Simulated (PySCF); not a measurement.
# Solver options tried on Mg³⁺

Do solver options change the result for Mg³⁺, or only the number of cycles?

Program: PySCF 2.14.0. Level of theory: each script names its method and basis. These are calculated values, not measurements.

4 further runs of the same task are left out: 4 that didn't finish.

### 1 The atom

Mg³⁺: 1 atom, charge 3, spin multiplicity 2.

### 2 The run that the others are compared with

The input, input.py:

```python
from pyscf import gto, dft

mol = gto.M(
    atom='Mg 0 0 0',
    basis='ano-rcc-vdzp',
    charge=3,
    spin=1,
    symmetry=True,
    verbose=4,
)
mf = dft.ROKS(mol, xc='wb97x')
mf = mf.sfx2c1e()
mf.kernel()
mf.analyze()
print('orbital energies (hartree):', mf.mo_energy[..., max(0, mol.nelec[1]-3):mol.nelec[0]+3].round(4))
```

The run is started by

```console
> OMP_NUM_THREADS=1 python input.py
```

Its log is not repeated here.

In short: E(SCF) = -196.607524 Eh, 6 cycles.

### 3 DIIS space 2

Run 1 changes DIIS space: default → 2.

input.py: that of step 2 with these lines changed.

```diff
@@ -12,2 +12,3 @@
 mf = mf.sfx2c1e()
+mf.diis_space = 2
 mf.kernel()
```

The run is started by

```console
> OMP_NUM_THREADS=1 python input.py
```

Standard output:

```text
PySCF version 2.14.0

[INPUT] verbose = 4
[INPUT] num. atoms = 1
[INPUT] num. electrons = 9
[INPUT] charge = 3
[INPUT] spin (= nelec alpha-beta = 2S) = 1
[INPUT] symmetry True subgroup None
[INPUT] Mole.unit = angstrom
[INPUT] Symbol           X                Y                Z      unit          X                Y                Z       unit  Magmom
[INPUT]  1 Mg     0.000000000000   0.000000000000   0.000000000000 AA    0.000000000000   0.000000000000   0.000000000000 Bohr   0.0

nuclear repulsion = 0
point group symmetry = SO3
symmetry origin: [0. 0. 0.]
symmetry axis x: [1. 0. 0.]
symmetry axis y: [0. 1. 0.]
symmetry axis z: [0. 0. 1.]
num. orbitals of irrep s+0 = 4
num. orbitals of irrep p-1 = 3
num. orbitals of irrep p+0 = 3
num. orbitals of irrep p+1 = 3
num. orbitals of irrep d-2 = 1
num. orbitals of irrep d-1 = 1
num. orbitals of irrep d+0 = 1
num. orbitals of irrep d+1 = 1
num. orbitals of irrep d+2 = 1
number of shells = 3
number of NR pGTOs = 83
number of NR cGTOs = 18
basis = ano-rcc-vdzp
ecp = {}

******** <class 'pyscf.x2c.sfx2c1e.sfX2C1eSymAdaptedROKS'> ********
method = sfX2C1eSymAdaptedROKS
initial guess = minao
damping factor = 0
level_shift factor = 0
DIIS = <class 'pyscf.scf.diis.CDIIS'>
diis_start_cycle = 1
diis_space = 2
diis_damp = 0
SCF conv_tol = 1e-09
SCF conv_tol_grad = None
SCF max_cycles = 50
direct_scf = True
direct_scf_tol = 1e-13
num. doubly occ = 4  num. singly occ = 1
XC library pyscf.dft.libxc version 7.0.0
    S. Lehtola, C. Steigemann, M. J.T. Oliveira, and M. A.L. Marques.,  SoftwareX 7, 1–5 (2018)
XC functionals = wb97x
    J.-D. Chai and M. Head-Gordon.,  J. Chem. Phys. 128, 084106 (2008)
radial grids:
    Treutler-Ahlrichs [JCP 102, 346 (1995); DOI:10.1063/1.469408] (M4) radial grids

becke partition: Becke, JCP 88, 2547 (1988); DOI:10.1063/1.454033
pruning grids: <function nwchem_prune>
grids dens level: 3
symmetrized grids: True
atomic radii adjust function: <function treutler_atomic_radii_adjust>
small_rho_cutoff = 0

******** <class 'pyscf.x2c.sfx2c1e.SpinFreeX2CHelper'> ********
approx = 1e
xuncontract = 1
Freeze 0 electrons in irreps []
    9 free electrons in irreps s+0 p-1 p+0 p+1 d-2 d-1 d+0 d+1 d+2
Set gradient conv threshold to 3.16228e-05
tot grids = 18584
init E= -200.370941270356
HOMO (p+1) = -1.92625773417705  LUMO (s+0) = -0.26696149051459
cycle= 1 E= -196.476376450535  delta_E= 3.89  |g|= 1.17  |ddm|= 1.73
HOMO (p+1) = -3.81934756958791  LUMO (s+0) = -0.991730079882235
cycle= 2 E= -196.59436075558  delta_E= -0.118  |g|= 0.383  |ddm|= 0.283
HOMO (p+1) = -3.57567415677593  LUMO (s+0) = -0.972632663120364
cycle= 3 E= -196.607520201494  delta_E= -0.0132  |g|= 0.00532  |ddm|= 0.0655
HOMO (p+1) = -3.5726189538963  LUMO (s+0) = -0.972784487422183
cycle= 4 E= -196.607523658507  delta_E= -3.46e-06  |g|= 0.00044  |ddm|= 0.00127
HOMO (p+1) = -3.57230181956317  LUMO (s+0) = -0.972626452588889
cycle= 5 E= -196.607523678629  delta_E= -2.01e-08  |g|= 3.69e-05  |ddm|= 0.0001
HOMO (p+1) = -3.57232887597477  LUMO (s+0) = -0.97262594077412
cycle= 6 E= -196.607523678745  delta_E= -1.15e-10  |g|= 5.26e-06  |ddm|= 7.03e-06
HOMO (p+1) = -3.57232440617295  LUMO (s+0) = -0.972622037989761
Extra cycle  E= -196.607523678747  delta_E= -2.1e-12  |g|= 1.61e-06  |ddm|= 1.15e-06
converged SCF energy = -196.607523678747
**** SCF Summaries ****
Total Energy =                        -196.607523678746674
Nuclear Repulsion Energy =               0.000000000000000
One-electron Energy =                 -258.135980019977580
Two-electron Energy =                   61.528456341230907
Two-electron Coulomb Energy =           76.748481490375951
DFT Exchange-Correlation Energy =      -15.220025149145046
Wave-function symmetry = SO3
occupancy for each irrep:    s+0  p-1  p+0  p+1  d-2  d-1  d+0  d+1  d+2
double occ                     2    1    1    0    0    0    0    0    0
single occ                     0    0    0    1    0    0    0    0    0
**** MO energy ****
                          Roothaan           | alpha              | beta
MO #1   (s+0 #1 ) energy= -49.0266272273705  | -49.0498276922877  | -49.0034267624533  occ= 2
MO #2   (s+0 #2 ) energy= -5.02013041914947  | -5.08786614561179  | -4.95239469268718  occ= 2
MO #3   (p-1 #1 ) energy= -3.76285735797095  | -3.7903324205209   | -3.735382295421    occ= 2
MO #4   (p+0 #1 ) energy= -3.76285735797071  | -3.79033242052067  | -3.73538229542075  occ= 2
MO #5   (p+1 #1 ) energy= -3.57232440617295  | -3.93888151070173  | -3.20576742130548  occ= 1
MO #6   (s+0 #3 ) energy= -0.972622037989761 | -0.980554508165166 | -0.964689567814357 occ= 0
MO #7   (p+1 #2 ) energy= -0.698395817064353 | -0.711135582324456 | -0.685656037093817 occ= 0
MO #8   (p-1 #2 ) energy= -0.695561212117672 | -0.697958619044543 | -0.693163805190808 occ= 0
MO #9   (p+0 #2 ) energy= -0.695561212127847 | -0.697958619060441 | -0.69316380519526  occ= 0
MO #10  (s+0 #4 ) energy= -0.419952817239492 | -0.424391237141445 | -0.415514397337546 occ= 0
MO #11  (p+1 #3 ) energy= 1.10416715111011   | 1.02857717897925   | 1.17975722819182   occ= 0
MO #12  (p-1 #3 ) energy= 1.11563128757117   | 1.10375152477637   | 1.12751105036597   occ= 0
MO #13  (p+0 #3 ) energy= 1.11563128756852   | 1.10375152477259   | 1.12751105036445   occ= 0
MO #14  (d-2 #1 ) energy= 3.05347182921771   | 2.98878704976099   | 3.11815660867443   occ= 0
MO #15  (d+1 #1 ) energy= 3.05347182922951   | 2.98878704977279   | 3.11815660868622   occ= 0
MO #16  (d+2 #1 ) energy= 3.06531761541772   | 2.98957731219155   | 3.14105791864389   occ= 0
MO #17  (d+0 #1 ) energy= 3.08427226672043   | 3.05091474516283   | 3.11762978827803   occ= 0
MO #18  (d-1 #1 ) energy= 3.09378053117028   | 3.08158406905062   | 3.10597699328994   occ= 0
 ** Mulliken pop on meta-lowdin orthogonal AOs  **
 ** Mulliken pop  **
pop of  0 Mg 1s           2.00000
pop of  0 Mg 2s           1.99864
pop of  0 Mg 3s           0.00058
pop of  0 Mg 4s           0.00079
pop of  0 Mg 2px          0.99463
pop of  0 Mg 2py          1.99287
pop of  0 Mg 2pz          1.99287
pop of  0 Mg 3px          0.00124
pop of  0 Mg 3py          0.00170
pop of  0 Mg 3pz          0.00170
pop of  0 Mg 4px          0.00413
pop of  0 Mg 4py          0.00543
pop of  0 Mg 4pz          0.00543
pop of  0 Mg 3dxy         0.00000
pop of  0 Mg 3dyz         0.00000
pop of  0 Mg 3dz^2        0.00000
pop of  0 Mg 3dxz         0.00000
pop of  0 Mg 3dx2-y2      0.00000
 ** Mulliken atomic charges  **
charge of    0Mg =      3.00000
Dipole moment(X, Y, Z, Debye): -0.00000,  0.00000,  0.00000
orbital energies (hartree): [-5.0201 -3.7629 -3.7629 -3.5723 -0.9726 -0.6984 -0.6956]
```

Wall time 2.6 s (1 thread of Intel Xeon Platinum 8259CL at 2.50GHz, shared host).

This run: E(SCF) = -196.607524 Eh (no change), 6 cycles.

### 4 Convergence threshold 1e-13 hartree

Run 2 changes convergence threshold: default → 1e-13 hartree.

input.py: that of step 2 with these lines changed.

```diff
@@ -12,2 +12,3 @@
 mf = mf.sfx2c1e()
+mf.conv_tol = 1e-13
 mf.kernel()
```

The run is started by

```console
> OMP_NUM_THREADS=1 python input.py
```

Standard output:

```text
[... 40 set-up lines left out, the same as in an earlier log ...]
diis_space = 8
[... 1 set-up line left out, the same as in an earlier log ...]
SCF conv_tol = 1e-13
[... 24 set-up lines left out, the same as in an earlier log ...]
Set gradient conv threshold to 3.16228e-07
[... 1 set-up line left out, the same as in an earlier log ...]
init E= -200.370941270356
HOMO (p+1) = -1.92625773417705  LUMO (s+0) = -0.26696149051459
cycle= 1 E= -196.476376450535  delta_E= 3.89  |g|= 1.17  |ddm|= 1.73
HOMO (p+1) = -3.81934756958791  LUMO (s+0) = -0.991730079882235
cycle= 2 E= -196.59436075558  delta_E= -0.118  |g|= 0.383  |ddm|= 0.283
HOMO (p+1) = -3.57567415677593  LUMO (s+0) = -0.972632663120364
cycle= 3 E= -196.607520201494  delta_E= -0.0132  |g|= 0.00532  |ddm|= 0.0655
HOMO (p+1) = -3.57230366238751  LUMO (s+0) = -0.972781807040551
cycle= 4 E= -196.60752367738  delta_E= -3.48e-06  |g|= 9.32e-05  |ddm|= 0.00135
HOMO (p+1) = -3.57232382627726  LUMO (s+0) = -0.972631810199063
cycle= 5 E= -196.607523678746  delta_E= -1.37e-09  |g|= 3.41e-06  |ddm|= 2.8e-05
HOMO (p+1) = -3.57232528512344  LUMO (s+0) = -0.972622721385072
cycle= 6 E= -196.607523678747  delta_E= -1.28e-12  |g|= 1.52e-07  |ddm|= 7.69e-07
HOMO (p+1) = -3.5723253690182  LUMO (s+0) = -0.972622321179198
cycle= 7 E= -196.607523678747  delta_E= -8.53e-14  |g|= 1.69e-09  |ddm|= 3.48e-08
HOMO (p+1) = -3.57232536920626  LUMO (s+0) = -0.972622333217836
Extra cycle  E= -196.607523678747  delta_E=    0  |g|= 1.65e-10  |ddm|= 4.63e-10
converged SCF energy = -196.607523678747
**** SCF Summaries ****
Total Energy =                        -196.607523678746986
Nuclear Repulsion Energy =               0.000000000000000
One-electron Energy =                 -258.135983318086915
Two-electron Energy =                   61.528459639339943
Two-electron Coulomb Energy =           76.748485315907217
DFT Exchange-Correlation Energy =      -15.220025676567278
Wave-function symmetry = SO3
occupancy for each irrep:    s+0  p-1  p+0  p+1  d-2  d-1  d+0  d+1  d+2
double occ                     2    1    1    0    0    0    0    0    0
single occ                     0    0    0    1    0    0    0    0    0
**** MO energy ****
                          Roothaan           | alpha              | beta
MO #1   (s+0 #1 ) energy= -49.0266296034673  | -49.0498300547027  | -49.0034291522319  occ= 2
MO #2   (s+0 #2 ) energy= -5.02013122824427  | -5.0878669521485   | -4.95239550434009  occ= 2
MO #3   (p-1 #1 ) energy= -3.76285825942043  | -3.79033332018513  | -3.73538319865574  occ= 2
MO #4   (p+0 #1 ) energy= -3.76285825942019  | -3.7903333201849   | -3.73538319865549  occ= 2
MO #5   (p+1 #1 ) energy= -3.57232536920626  | -3.93888239765844  | -3.20576834078092  occ= 1
MO #6   (s+0 #3 ) energy= -0.972622333217836 | -0.980555493256288 | -0.964689173179386 occ= 0
MO #7   (p+1 #2 ) energy= -0.698396082525365 | -0.711136123837159 | -0.685656041196063 occ= 0
MO #8   (p-1 #2 ) energy= -0.695561838802235 | -0.697964464723554 | -0.693159212880922 occ= 0
MO #9   (p+0 #2 ) energy= -0.695561838812447 | -0.697964464739734 | -0.693159212885164 occ= 0
MO #10  (s+0 #4 ) energy= -0.419953153624555 | -0.424395343261443 | -0.415510963987674 occ= 0
MO #11  (p+1 #3 ) energy= 1.10416650937296   | 1.02857646582382   | 1.17975655293141   occ= 0
MO #12  (p-1 #3 ) energy= 1.11563060747406   | 1.10374977641236   | 1.12751143853575   occ= 0
MO #13  (p+0 #3 ) energy= 1.1156306074714    | 1.10374977640852   | 1.12751143853428   occ= 0
MO #14  (d-2 #1 ) energy= 3.05347118501831   | 2.98878640326118   | 3.11815596677544   occ= 0
MO #15  (d+1 #1 ) energy= 3.05347118503011   | 2.98878640327298   | 3.11815596678723   occ= 0
MO #16  (d+2 #1 ) energy= 3.06531697256931   | 2.98957666192074   | 3.14105728321788   occ= 0
MO #17  (d+0 #1 ) energy= 3.08427162087662   | 3.05091409030973   | 3.1176291514435    occ= 0
MO #18  (d-1 #1 ) energy= 3.09377988125155   | 3.08158341181952   | 3.10597635068359   occ= 0
 ** Mulliken pop on meta-lowdin orthogonal AOs  **
 ** Mulliken pop  **
pop of  0 Mg 1s           2.00000
pop of  0 Mg 2s           1.99864
pop of  0 Mg 3s           0.00058
pop of  0 Mg 4s           0.00079
pop of  0 Mg 2px          0.99463
pop of  0 Mg 2py          1.99287
pop of  0 Mg 2pz          1.99287
pop of  0 Mg 3px          0.00124
pop of  0 Mg 3py          0.00170
pop of  0 Mg 3pz          0.00170
pop of  0 Mg 4px          0.00413
pop of  0 Mg 4py          0.00543
pop of  0 Mg 4pz          0.00543
pop of  0 Mg 3dxy         0.00000
pop of  0 Mg 3dyz         0.00000
pop of  0 Mg 3dz^2        0.00000
pop of  0 Mg 3dxz         0.00000
pop of  0 Mg 3dx2-y2      0.00000
 ** Mulliken atomic charges  **
charge of    0Mg =      3.00000
Dipole moment(X, Y, Z, Debye): -0.00000,  0.00000,  0.00000
orbital energies (hartree): [-5.0201 -3.7629 -3.7629 -3.5723 -0.9726 -0.6984 -0.6956]
```

It took 2.9 s on 1 thread of Intel Xeon Platinum 8259CL at 2.50GHz, shared host.

Outcome: E(SCF) = -196.607524 Eh (no change), 7 cycles.

### 5 Side by side

```
                                run  E(SCF) (hartree)  from base (eV)  cycles
                               base       -196.607524               0       6
                       DIIS space 2       -196.607524          0.0000       6
convergence threshold 1e-13 hartree       -196.607524          0.0000       7
```

Wall time on 1 thread of Intel Xeon Platinum 8259CL at 2.50GHz, shared host, start-up included: base 2.7 s; DIIS space 2 2.6 s; convergence threshold 1e-13 hartree 2.9 s.

Distance from each run's final energy (log10 hartree) by cycle:

```
                                run  cycle 1  cycle 2  cycle 3  cycle 5  cycle 8  cycle 12
                               base     -0.9     -1.9     -5.5    < -11     done      done
                       DIIS space 2     -0.9     -1.9     -5.5     -9.9     done      done
convergence threshold 1e-13 hartree     -0.9     -1.9     -5.5    < -11     done      done
```

The SCF energy stays the same, to the digits that matter, with DIIS space 2 or convergence threshold 1e-13 hartree.
